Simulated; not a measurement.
# AsH (quintet): correlated methods under varied settings

What do other methods and options give for AsH (quintet) at this geometry, and how long do they take?

Computed with an electronic-structure code, Gaussian basis. Level: the settings change from run to run.

25 further runs of the same task are left out: 14 that didn't finish, 11 set aside as unsound or not needed.

## 1. The geometry

The geometry is a PBE0/def2-TZVP stationary point (not a proven minimum) of the parent state, kept for this charge and spin. No spin-orbit coupling is included. The filled d shell of As may be among the frozen orbitals whatever the setting's name suggests; the logs give the count.

2 atoms, charge 0, spin multiplicity 5.

Atoms are counted from 1 here; the program's logs count them from 0.

Bond lengths: As1–H2 1.531 Å.

## 2. CCSD(T) on UHF/aug-cc-pVDZ

Input file in.yaml:

```yaml
crystal:
  periodic: [false, false, false]
  atoms:
    - {symbol: As, position_ang: [0.000000, 0.000000, 0.000000]}
    - {symbol: H, position_ang: [0.000000, 0.000000, 1.531400]}
basis:
  gaussian: {orbitals: aug-cc-pVDZ, fitting: {mean_field: def2-universal-jkfit}}
magnetization: {spin_polarized: true, initial_magnetization: 4}
correlation: {method: ccsd_t, electrons: valence}
accuracy: high
output: {forces: true}
```

Started as:

```console
> dft run in.yaml --threads 1 --pin off --events-out ev --progress --plain --max-ram 2393MiB
```

The log of the run:

```text
Functional definition: HF
  name "HF"
  cite "Fock, Z. Phys. 61, 126 (1930) doi:10.1007/BF01340294"
  parent pbe
  exchange = exact_x
  correlation = 0
284 factors; integrals over basis functions are off by at most 4.1e-1 eV
mean field evaluation 1: about -60803.9873 eV, gradient 5.3e0 eV
mean field evaluation 2: about -60804.3585 eV, gradient 2.1e0 eV
mean field evaluation 4: about -60804.4573 eV, gradient 4.1e-1 eV
mean field evaluation 8: about -60804.4716 eV, gradient 6.6e-9 eV
mean field evaluation 16: about -60802.6709 eV, gradient 7.9e-1 eV
mean field evaluation 32: about -60801.8870 eV, gradient 6.9e-1 eV
mean field evaluation 64: about -60802.4696 eV, gradient 1.2e0 eV
mean field -60804.47163714 eV, -2234.5231179136 hartree, gradient 6.6e-9 eV, S^2 6.005199; 3 other end points of the search recorded, 0 dependent functions left out
determinant -60804.47163714 eV, -2234.5231179136 hartree, with singles and doubles -60807.13967630 eV, -2234.6211665443 hartree
determinant -60802.70262686 eV, -2234.4581079849 hartree, with singles and doubles -60805.34484306 eV, -2234.5552076392 hartree
determinant -60801.81391225 eV, -2234.4254483255 hartree, with singles and doubles -60804.38699279 eV, -2234.5200072911 hartree
determinant -60801.57227461 eV, -2234.4165683061 hartree, with singles and doubles -60804.09227679 eV, -2234.5091766782 hartree
9 core orbitals not correlated: weight in the atoms' cores, before any rotation towards them, 1.000 or more for the frozen orbitals, at most 0.000 for the correlated occupied ones
reference -60804.47163714 eV, -2234.5231179136 hartree; 10, 6 occupied and 26, 30 virtual orbitals, 284 factors
second order -2.21825613 eV of doubles, -0.00000000 eV of singles
cycle   1  -2.66806504 eV  change   -2.6e-5 eV  update   1.1e-3
cycle   2  -2.66795878 eV  change    1.1e-4 eV  update   7.9e-4
cycle   3  -2.66786499 eV  change    9.4e-5 eV  update   2.8e-4
cycle   4  -2.66780301 eV  change    6.2e-5 eV  update   1.4e-4
cycle   5  -2.66796042 eV  change   -1.6e-4 eV  update   6.4e-5
cycle   6  -2.66800490 eV  change   -4.4e-5 eV  update   1.8e-5
cycle   7  -2.66799695 eV  change    8.0e-6 eV  update   6.3e-6
cycle   8  -2.66799535 eV  change    1.6e-6 eV  update   1.8e-6
cycle   9  -2.66799558 eV  change   -2.3e-7 eV  update   6.7e-7
cycle  10  -2.66799570 eV  change   -1.2e-7 eV  update   2.6e-7
cycle  11  -2.66799571 eV  change   -1.7e-8 eV  update   1.2e-7
cycle  12  -2.66799569 eV  change    2.5e-8 eV  update   4.7e-8
cycle  13  -2.66799569 eV  change   -6.9e-9 eV  update   2.2e-8
cycle  14  -2.66799571 eV  change   -1.1e-8 eV  update   2.8e-8
cycle  15  -2.66799570 eV  change    1.1e-9 eV  update   9.7e-9
cycle  16  -2.66799570 eV  change   6.8e-11 eV  update   2.9e-9
cycle  17  -2.66799570 eV  change   1.4e-10 eV  update  9.2e-10
perturbative correction -0.07145660 eV, -0.0026259815 hartree
the calculation of the forces begins
Total energy: -60807.21108944 eV, -2234.6237909288 hartree
Atom 0 at     0.000000     0.000000     0.000000 Å, force    -0.000000     0.000000    -6.838090 eV/Å
Atom 1 at     0.000000     0.000000     1.531400 Å, force     0.000000    -0.000000     6.838090 eV/Å
Dipole moment:     0.000000     0.000000    -0.015951 e Å
```

Wall time 22 s (1 thread of Intel Xeon at 2.50GHz, shared host).

From the report: ⟨S²⟩ of the determinant 6.005 (pure quintet: 6.00); correlation -2.7395 eV; T1 0.018; largest double amplitude 0.05.

## 3. CCSDT(Q) on ROHF/STO-3G

Input file in.yaml:

```yaml
crystal:
  periodic: [false, false, false]
  atoms:
    - {symbol: As, position_ang: [0.000000, 0.000000, 0.000000]}
    - {symbol: H, position_ang: [0.000000, 0.000000, 1.531400]}
basis:
  gaussian: {orbitals: STO-3G}
magnetization: {spin_polarized: false, initial_magnetization: 4}
hamiltonian: {pseudopotentials: {relativity: scalar}}
correlation: {method: ccsdt_q, electrons: all, diis_vectors: 2}
output: {forces: true}
```

Launched as before.

The log of the run:

```text
Functional definition: HF
  name "HF"
  cite "Fock, Z. Phys. 61, 126 (1930) doi:10.1007/BF01340294"
  parent pbe
  exchange = exact_x
  correlation = 0
204 factors; integrals over basis functions are off by at most 4.0e-8 eV
mean field evaluation 1: about -60644.0939 eV, gradient 3.5e0 eV
mean field evaluation 2: about -60644.1256 eV, gradient 3.5e0 eV
mean field evaluation 4: about -60644.3124 eV, gradient 9.8e-2 eV
mean field evaluation 8: about -60644.3126 eV, gradient 1.3e-6 eV
mean field -60644.31257926 eV, -2228.6373810965 hartree, gradient 1.3e-6 eV, S^2 6.000000; 0 other end points of the search recorded, 0 dependent functions left out
mean field evaluation 16: about -60644.3122 eV, gradient 1.1e-1 eV
reference -60644.31257926 eV, -2228.6373810965 hartree; 19, 15 occupied and 0, 4 virtual orbitals, 204 factors
second order -0.00430909 eV of doubles, -0.00000000 eV of singles
cycle   1  -0.00441778 eV  change   -1.1e-4 eV  update   6.7e-4
cycle   2  -0.00447434 eV  change   -5.7e-5 eV  update   2.0e-4
cycle   3  -0.00446760 eV  change    6.7e-6 eV  update   3.6e-5
cycle   4  -0.00446850 eV  change   -9.0e-7 eV  update   1.0e-5
cycle   5  -0.00446819 eV  change    3.1e-7 eV  update   3.6e-6
cycle   6  -0.00446824 eV  change   -5.3e-8 eV  update   1.3e-6
perturbative correction -0.00000000 eV, -0.0000000001 hartree
the calculation of the forces begins
Total energy: -60644.31704751 eV, -2228.6375453014 hartree
Relativity: scalar
Atom 0 at     0.000000     0.000000     0.000000 Å, force     0.000000    -0.000000   -14.284298 eV/Å
Atom 1 at     0.000000     0.000000     1.531400 Å, force    -0.000000     0.000000    14.284298 eV/Å
Dipole moment:    -0.000000    -0.000000    -0.284268 e Å
```

It took 17 s on 1 thread of Intel Xeon at 2.50GHz, shared host; peak memory 0.36 GiB.

From the report: correlation -0.0045 eV; T1 0.000; largest double amplitude 0.00.

## 4. BCCD(T) on ROHF/aug-cc-pVDZ

Input file in.yaml:

```yaml
crystal:
  periodic: [false, false, false]
  atoms:
    - {symbol: As, position_ang: [0.000000, 0.000000, 0.000000]}
    - {symbol: H, position_ang: [0.000000, 0.000000, 1.531400]}
basis:
  gaussian: {orbitals: aug-cc-pVDZ}
magnetization: {spin_polarized: false, initial_magnetization: 4}
correlation: {method: bccd_t, electrons: outside_noble_gas}
scf: {lower_state_search: off}
output: {forces: true}
```

The command is unchanged.

The log of the run:

```text
Functional definition: HF
  name "HF"
  cite "Fock, Z. Phys. 61, 126 (1930) doi:10.1007/BF01340294"
  parent pbe
  exchange = exact_x
  correlation = 0
these checks for a lower state are left out or cut short: starts, cluster_reference, orbital_swaps, neighbouring_geometries, increment
509 factors; integrals over basis functions are off by at most 1.1e-3 eV
mean field evaluation 1: about -60802.2204 eV, gradient 1.1e1 eV
mean field evaluation 2: about -60802.2208 eV, gradient 1.1e1 eV
mean field evaluation 4: about -60804.1585 eV, gradient 1.8e0 eV
mean field evaluation 8: about -60804.3879 eV, gradient 1.7e-1 eV
mean field -60804.38836320 eV, -2234.5200576529 hartree, gradient 3.0e-6 eV, S^2 6.000000; 0 other end points of the search recorded, 0 dependent functions left out
14 core orbitals not correlated: weight in the atoms' cores, before any rotation towards them, 1.000 or more for the frozen orbitals, at most 0.000 for the correlated occupied ones
reference -60804.38836320 eV, -2234.5200576529 hartree; 5, 1 occupied and 26, 30 virtual orbitals, 509 factors
second order -1.76824362 eV of doubles, -0.04277148 eV of singles
cycle   1  -2.14813533 eV  change   -3.4e-1 eV  update   4.6e-2
cycle   2  -2.24867770 eV  change   -1.0e-1 eV  update   2.0e-2
cycle   3  -2.25630829 eV  change   -7.6e-3 eV  update   1.1e-2
cycle   4  -2.25553050 eV  change    7.8e-4 eV  update   4.8e-3
cycle   5  -2.25418434 eV  change    1.3e-3 eV  update   1.9e-3
cycle   6  -2.25441910 eV  change   -2.3e-4 eV  update   7.9e-4
cycle   7  -2.25438285 eV  change    3.6e-5 eV  update   3.1e-4
cycle   8  -2.25430336 eV  change    7.9e-5 eV  update   1.0e-4
cycle   9  -2.25432655 eV  change   -2.3e-5 eV  update   3.3e-5
cycle  10  -2.25432863 eV  change   -2.1e-6 eV  update   1.1e-5
cycle  11  -2.25432689 eV  change    1.7e-6 eV  update   3.9e-6
cycle  12  -2.25432666 eV  change    2.4e-7 eV  update   1.5e-6
cycle  13  -2.25432743 eV  change   -7.7e-7 eV  update   6.7e-7
perturbative correction -0.05297229 eV, -0.0019466958 hartree
the calculation of the forces begins
mean field evaluation 16: about -60804.3884 eV, gradient 3.0e-6 eV
Total energy: -60806.69566292 eV, -2234.6048493537 hartree
Atom 0 at     0.000000     0.000000     0.000000 Å, force     0.000000    -0.000000    -6.875780 eV/Å
Atom 1 at     0.000000     0.000000     1.531400 Å, force    -0.000000    -0.000000     6.875780 eV/Å
Dipole moment:     0.000000     0.000000    -0.012144 e Å
Checks for a lower state left out: starts, cluster_reference, orbital_swaps, neighbouring_geometries, increment
```

Run time: 9 s. Hardware: 1 thread of Intel Xeon at 2.50GHz, shared host.

From the report: correlation -2.3073 eV; largest double amplitude 0.05.

## 5. HF/def2-mTZVP

Input file in.yaml:

```yaml
crystal:
  periodic: [false, false, false]
  atoms:
    - {symbol: As, position_ang: [0.000000, 0.000000, 0.000000]}
    - {symbol: H, position_ang: [0.000000, 0.000000, 1.531400]}
basis:
  gaussian: {orbitals: def2-mTZVP, fitting: {mean_field: def2-universal-jkfit}}
magnetization: {spin_polarized: true, initial_magnetization: 4}
hamiltonian: {xc: hf}
accuracy: high
output: {forces: true, orbitals: {seedname: orbitals}}
```

Launched as before.

The log of the run:

```text
Functional definition: HF
  name "HF"
  cite "Fock, Z. Phys. 61, 126 (1930) doi:10.1007/BF01340294"
  parent pbe
  exchange = exact_x
  correlation = 0
284 factors; integrals over basis functions are off by at most 6.6e-1 eV
mean field evaluation 1: about -60804.6621 eV, gradient 5.4e0 eV
mean field evaluation 2: about -60804.9587 eV, gradient 2.0e0 eV
mean field evaluation 4: about -60805.0188 eV, gradient 3.6e-1 eV
mean field evaluation 8: about -60805.0219 eV, gradient 8.2e-9 eV
mean field -60805.02194991 eV, -2234.5433415350 hartree, gradient 8.2e-9 eV, S^2 6.004380; 0 other end points of the search recorded, 0 dependent functions left out
the calculation of the forces begins
reference -60805.02194991 eV, -2234.5433415350 hartree; 19, 15 occupied and 20, 24 virtual orbitals, 284 factors
Total energy: -60805.02194991 eV, -2234.5433415350 hartree
Atom 0 at     0.000000     0.000000     0.000000 Å, force    -0.000000    -0.000000    -7.437507 eV/Å
Atom 1 at     0.000000     0.000000     1.531400 Å, force     0.000000     0.000000     7.437507 eV/Å
Dipole moment:    -0.000000    -0.000000    -0.144274 e Å
```

Run time: 1.6 s. Hardware: 1 thread of Intel Xeon at 2.50GHz, shared host.

From the report: ⟨S²⟩ of the determinant 6.004 (pure quintet: 6.00).

## 6. NEVPT4(SD)(6,7)/aug-cc-pVDZ

Input file in.yaml:

```yaml
crystal:
  periodic: [false, false, false]
  atoms:
    - {symbol: As, position_ang: [0.000000, 0.000000, 0.000000]}
    - {symbol: H, position_ang: [0.000000, 0.000000, 1.531400]}
basis:
  gaussian: {orbitals: aug-cc-pVDZ}
magnetization: {spin_polarized: false, initial_magnetization: 4}
correlation: {method: fic_nevpt4_sd, electrons: outside_noble_gas, active_space: {window: {electrons: 6, orbitals: 7}, states: [{multiplicity: 5, weights: [1, 0.5]}]}}
```

Launched as before.

The log of the run:

```text
Functional definition: HF
  name "HF"
  cite "Fock, Z. Phys. 61, 126 (1930) doi:10.1007/BF01340294"
  parent pbe
  exchange = exact_x
  correlation = 0
762 factors; integrals over basis functions are off by at most 2.0e-7 eV
mean field evaluation 1: about -60802.2200 eV, gradient 1.1e1 eV
mean field evaluation 2: about -60802.2209 eV, gradient 1.1e1 eV
mean field evaluation 4: about -60804.1587 eV, gradient 1.8e0 eV
mean field evaluation 8: about -60804.3881 eV, gradient 1.8e-1 eV
mean field evaluation 16: about -60804.3884 eV, gradient 1.1e-6 eV
mean field -60804.38838550 eV, -2234.5200584723 hartree, gradient 1.1e-6 eV, S^2 6.000000; 1 other end points of the search recorded, 0 dependent functions left out
reference -60804.38838550 eV, -2234.5200584723 hartree; 19, 15 occupied and 26, 30 virtual orbitals, 762 factors
state -60804.75434070 eV, -2234.5335070779 hartree
state -60803.04047900 eV, -2234.4705238222 hartree
state -60804.75434070 eV, -2234.5335070779 hartree; corrected -60806.66150396 eV, -2234.6035940349 hartree
state -60803.04047900 eV, -2234.4705238222 hartree; corrected -60804.87175305 eV, -2234.5378219022 hartree
Total energy: -60806.06492032 eV, -2234.5816699907 hartree
```

It took 13 s on 1 thread of Intel Xeon at 2.50GHz, shared host.

From the report: 60 determinants; active occupations (of the averaged states) 1.98, 1.00, 1.00, 1.00, 0.67, 0.34, 0.01.

## 7. The runs in one table

Where basis and cores are those of an earlier UCCSDT(Q)/aug-cc-pVDZ run (-60806.7293 eV), and the state is the same kind, the miss against it is given.

```
                                               level         correlated  functions  energy (eV)  from UCCSDT(Q) (meV)   time
                          CCSD(T) on UHF/aug-cc-pVDZ            valence         45  -60807.2111                         22 s
            CCSDT(Q) on ROHF/STO-3G (relativity set)                all         19  -60644.3170                         17 s
                         BCCD(T) on ROHF/aug-cc-pVDZ  outside noble gas         45  -60806.6957                  33.6    9 s
                                       HF/def2-mTZVP                            39  -60805.0219                        1.6 s
NEVPT4(SD)(6,7)/aug-cc-pVDZ (mean of several states)  outside noble gas         45  -60806.0649                         13 s
```

## 8. Outcome

| quantity | value |
| --- | --- |
| runs | 5 |
| quickest | HF/def2-mTZVP, 1.6 s |
| slowest | CCSD(T) on UHF/aug-cc-pVDZ, 22 s |

**Reading.** Total energies in different bases, with other cores or another treatment of relativity can't be set against each other. CCSD(T) on UHF/aug-cc-pVDZ took 14 times as long as HF/def2-mTZVP; the jobs differ in more than the method.
